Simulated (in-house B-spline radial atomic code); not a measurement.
# Ba³⁸⁺: starting-point dependence of G0W0 and RPA

G0W0 and RPA are one-shot methods. How much does the choice of start matter for Ba³⁸⁺?

Method: RPA, second order, AC-SOSEX and G0W0 (contour deformation) on a scalar-relativistic mean field, all electrons; no spin-orbit coupling, Breit or QED terms, no two-electron picture change. Code: an in-house B-spline radial atomic code, version 1.

### Step 1. The atom as given

| Property | Result |
| --- | --- |
| element | barium (Z = 56) |
| charge | +38 |
| electrons | 18 |
| configuration | [Ne] 3s2 3p6 |
| Hamiltonian | scalar-relativistic (spin-free one-electron X2C), finite nucleus |
| starts | Hartree-Fock, PBE, exchange-only LDA, LC-ωPBE |

The outer shells:

Ba38+
```
[Ne] core
3s [↑↓]
3p [↑↓][↑↓][↑↓]
```

### Step 2. Hartree-Fock start

The run's settings:

```ini
Z = 56
electrons = 18.0
configuration = [Ne] 3s2 3p6
hamiltonian = x2c
method = hf
lmax = 9
rms_radius = 4.8378
spin_polarised = False
box_radius = 2.56
intervals = 61
```

On the command line:

```
python run_gw.py task.json out
```

The settings of every run stand in task.json; they run in order.

The program writes no log. Results of the run, from its result record (rounded, main fields):

```text
{
  "status": "converged",
  "energies [hartree]": {
    "mean_field": -6959.495632,
    "exx_total": -6959.495632,
    "exchange": -126.7262272,
    "rpa": -1.5260075,
    "rpa_summed": -1.5166312,
    "direct_second_order": -1.6371525,
    "second_order_exchange": 0.54015114,
    "sosex": 0.51550981
  },
  "rpa_by_multipole [hartree]": [-0.22206, -0.774078, -0.244918, -0.172057, -0.0541687, -0.0241344, -0.0124376, -0.00705214, -0.00428614, -0.0011859, -0.000253697],
  "polarisability [bohr^3: independent particles, RPA]": [0.013727, 0.00989098],
  "gap [hartree]": 11.54882,
  "levels [hartree]": [
    {"name": "3p", "occ": 1, "e": -104.6545, "sx": -5.834714, "vxc": -5.834714, "sc": -0.04906078, "z": 0.9906391, "qp": -104.7048, "tail": -0.001201758},
    {"name": "3s", "occ": 1, "e": -112.209, "sx": -6.680615, "vxc": -6.680615, "sc": 0.5716451, "z": 0.9175607, "qp": -111.6384, "tail": -0.001018434},
    {"name": "2p", "occ": 1, "e": -275.8991, "sx": -14.75003, "vxc": -14.75003, "sc": 0.3349606, "z": 0.9903978, "qp": -275.5652, "tail": -0.001080267},
    {"name": "2s", "occ": 1, "e": -298.4851, "sx": -15.51044, "vxc": -15.51044, "sc": 0.226643, "z": 0.9651976, "qp": -298.2595, "tail": -0.0009668774},
    {"name": "3d", "occ": 0, "e": -93.10567, "sx": -2.340365, "vxc": -2.340365, "sc": -0.1157002, "z": 0.9947094, "qp": -93.22288, "tail": -0.00150417}
  ]
}
```

Wall time 1.8 s (1 thread, shared host).

In the record, exx_total is the Hartree-Fock functional on the start's orbitals, rpa_summed the RPA energy up to lmax and rpa the same with the tail beyond it, gap the smallest same-spin excitation energy of the start. For a level, e is the start's value, sx and sc the exchange and correlation self-energies, vxc the start's own term, z the quasi-particle weight, and qp = e + sx − vxc + sc + tail. Deeper levels of weight under 0.85 meet poles of the self-energy and are not shown.

Highest level 3p: -2847.79 eV in the start, -2849.16 eV after G0W0, weight 0.99.

The largest part of the RPA energy comes from multipole 1 (51 % of the sum).

### Step 3. PBE start

The settings differ from step 2 so:

```diff
@@ -4,3 +4,3 @@
 hamiltonian = x2c
-method = hf
+method = pbe,pbe
 lmax = 9
```

Main fields:

```text
{
  "status": "converged",
  "energies [hartree]": {
    "mean_field": -6960.425073,
    "exx_total": -6959.482266,
    "exchange": -126.6990866,
    "rpa": -1.6749859,
    "rpa_summed": -1.665561,
    "direct_second_order": -1.8505629,
    "second_order_exchange": 0.60463657,
    "sosex": 0.56589102
  },
  "rpa_by_multipole [hartree]": [-0.228862, -0.885964, -0.257743, -0.187812, -0.0552976, -0.0244618, -0.0125584, -0.00710392, -0.00431088, -0.00119184, -0.000254897],
  "polarisability [bohr^3: independent particles, RPA]": [0.0186056, 0.0120039],
  "gap [hartree]": 8.131124,
  "levels [hartree]": [
    {"name": "3p", "occ": 1, "e": -103.0992, "sx": -5.856626, "vxc": -4.305976, "sc": -0.04217268, "z": 0.9853659, "qp": -104.6932, "tail": -0.001202151},
    {"name": "2p", "occ": 1, "e": -270.9865, "sx": -14.73125, "vxc": -9.829833, "sc": 0.3975399, "z": 0.9850404, "qp": -275.4915, "tail": -0.001076598},
    {"name": "2s", "occ": 1, "e": -292.5003, "sx": -15.47708, "vxc": -9.50978, "sc": 0.3693103, "z": 0.9294062, "qp": -298.0993, "tail": -0.000946148},
    {"name": "3d", "occ": 0, "e": -94.96809, "sx": -2.36211, "vxc": -4.24209, "sc": -0.1198408, "z": 0.9925803, "qp": -93.20946, "tail": -0.001513709}
  ]
}
```

It took 2 s on 1 thread, shared host.

Highest level 3p: -2805.47 eV in the start, -2848.85 eV after G0W0, weight 0.99.

### Step 4. Exchange-only LDA start

The settings differ from step 3 so:

```diff
@@ -4,3 +4,3 @@
 hamiltonian = x2c
-method = pbe,pbe
+method = lda,
 lmax = 9
```

Main fields:

```text
{
  "status": "converged",
  "energies [hartree]": {
    "mean_field": -6951.295189,
    "exx_total": -6959.474277,
    "exchange": -126.6137521,
    "rpa": -1.6776455,
    "rpa_summed": -1.6682244,
    "direct_second_order": -1.8548073,
    "second_order_exchange": 0.60579027,
    "sosex": 0.5667009
  },
  "rpa_by_multipole [hartree]": [-0.229284, -0.887974, -0.257838, -0.187993, -0.0552748, -0.0244514, -0.012553, -0.00710094, -0.00430911, -0.00119142, -0.000254777],
  "polarisability [bohr^3: independent particles, RPA]": [0.0187379, 0.0120584],
  "gap [hartree]": 8.06203,
  "levels [hartree]": [
    {"name": "3p", "occ": 1, "e": -102.9383, "sx": -5.856905, "vxc": -4.137022, "sc": -0.03950228, "z": 0.9851524, "qp": -104.6988, "tail": -0.001200695},
    {"name": "2p", "occ": 1, "e": -270.7597, "sx": -14.72313, "vxc": -9.568718, "sc": 0.4034354, "z": 0.9836261, "qp": -275.5118, "tail": -0.00107496},
    {"name": "2s", "occ": 1, "e": -292.1438, "sx": -15.45877, "vxc": -9.115761, "sc": 0.3801062, "z": 0.9802732, "qp": -298.1076, "tail": -0.0009836576},
    {"name": "3d", "occ": 0, "e": -94.87622, "sx": -2.36303, "vxc": -4.143456, "sc": -0.1192511, "z": 0.9925029, "qp": -93.21656, "tail": -0.001512981}
  ]
}
```

Run time: 1.8 s. Hardware: 1 thread, shared host.

Highest level 3p: -2801.09 eV in the start, -2849.00 eV after G0W0, weight 0.99.

### Step 5. LC-ωPBE start

The settings differ from step 4 so:

```diff
@@ -4,3 +4,3 @@
 hamiltonian = x2c
-method = lda,
+method = lc_wpbe
 lmax = 9
```

Main fields:

```text
{
  "status": "converged",
  "energies [hartree]": {
    "mean_field": -6960.508804,
    "exx_total": -6959.482649,
    "exchange": -126.6983153,
    "rpa": -1.6520512,
    "rpa_summed": -1.64263,
    "direct_second_order": -1.8152137,
    "second_order_exchange": 0.59407935,
    "sosex": 0.55803975
  },
  "rpa_by_multipole [hartree]": [-0.228372, -0.86762, -0.256261, -0.185345, -0.0551939, -0.0244341, -0.0125486, -0.00709983, -0.00430896, -0.00119137, -0.000254807],
  "polarisability [bohr^3: independent particles, RPA]": [0.0177046, 0.0116446],
  "gap [hartree]": 8.58583,
  "levels [hartree]": [
    {"name": "3p", "occ": 1, "e": -103.3162, "sx": -5.855714, "vxc": -4.520921, "sc": -0.04312931, "z": 0.9862756, "qp": -104.6953, "tail": -0.001202686},
    {"name": "2p", "occ": 1, "e": -271.1834, "sx": -14.73078, "vxc": -10.02272, "sc": 0.3897757, "z": 0.9861144, "qp": -275.5028, "tail": -0.001077069},
    {"name": "2s", "occ": 1, "e": -292.72, "sx": -15.47847, "vxc": -9.727095, "sc": 0.3706156, "z": 0.9781778, "qp": -298.1017, "tail": -0.0009810005},
    {"name": "3d", "occ": 0, "e": -94.73035, "sx": -2.361658, "vxc": -4.002134, "sc": -0.1198293, "z": 0.9929435, "qp": -93.21121, "tail": -0.001513413}
  ]
}
```

Run time: 1.9 s. Hardware: 1 thread, shared host.

The 3p level moves from -2811.38 to -2848.90 eV (weight 0.99).

### Step 6. Comparison

```csv
start,level,mean field (eV),G0W0 (eV),weight,RPA (hartree),RPA+SOSEX (hartree),"α, direct RPA (bohr³)",time,miss (eV)
Hartree-Fock,3p,-2847.79,-2849.16,0.991,-1.52601,-1.01050,0.009891,1.8 s,+35.2
PBE,3p,-2805.47,-2848.85,0.985,-1.67499,-1.10909,0.01200,2 s,+34.8
exchange-only LDA,3p,-2801.09,-2849.00,0.985,-1.67765,-1.11094,0.01206,1.8 s,+35.0
LC-ωPBE,3p,-2811.38,-2848.90,0.986,-1.65205,-1.09401,0.01164,1.9 s,+34.9
```

The miss is the G0W0 removal energy (the level with its sign changed) less the tabulated theoretical ionisation energy, 2814.0 ± 4 eV. Times are single runs on a shared host.

### Step 7. What came out

```
                                          quantity                                                              value
   highest level, mean field (range over the runs)                                            -2847.79 to -2801.09 eV
         highest level, G0W0 (range over the runs)                                            -2849.16 to -2848.85 eV
                            RPA correlation energy                                           -1.678 to -1.526 hartree
                                         RPA+SOSEX                                         -1.1109 to -1.0105 hartree
tabulated theoretical ionisation energy (3p shell)  2814.0 ± 4 eV (NIST Atomic Spectra Database, ionization energies)
               G0W0 removal energy less that value                                                  +34.8 to +35.2 eV
```

In words: Across the starts the mean-field level varies by 46.7 eV and the G0W0 level by 0.31 eV (0.67 % as much). Semilocal starts leave the level too high; G0W0 lowers it by 43 to 48 eV. RPA gives the most correlation on exchange-only LDA and the least on Hartree-Fock (9.0 % apart); over the runs it loosely follows the gap of the start, as smaller excitation energies give more correlation. The tabulated theoretical ionisation energy is 2814.0 ± 4 eV. G0W0 is off by about +35.0 eV (+1.2 %) in every run shown, whatever the start. Without spin-orbit coupling the level is the average over j, while the tabulated threshold takes the electron from j = 3/2, which is bound less; that pushes the computed values up by a part of the shell's splitting. Read as a removal energy, the bare PBE level is off by -8.53 eV (-0.30 %) and the nearest bare level, LC-ωPBE's, by -2.62 eV, nearer than G0W0, but by cancellation: self-interaction lowers its value while this Hamiltonian leaves the G0W0 value too high. Spin-orbit coupling, which splits the 3p shell strongly in so heavy an element, is left out.
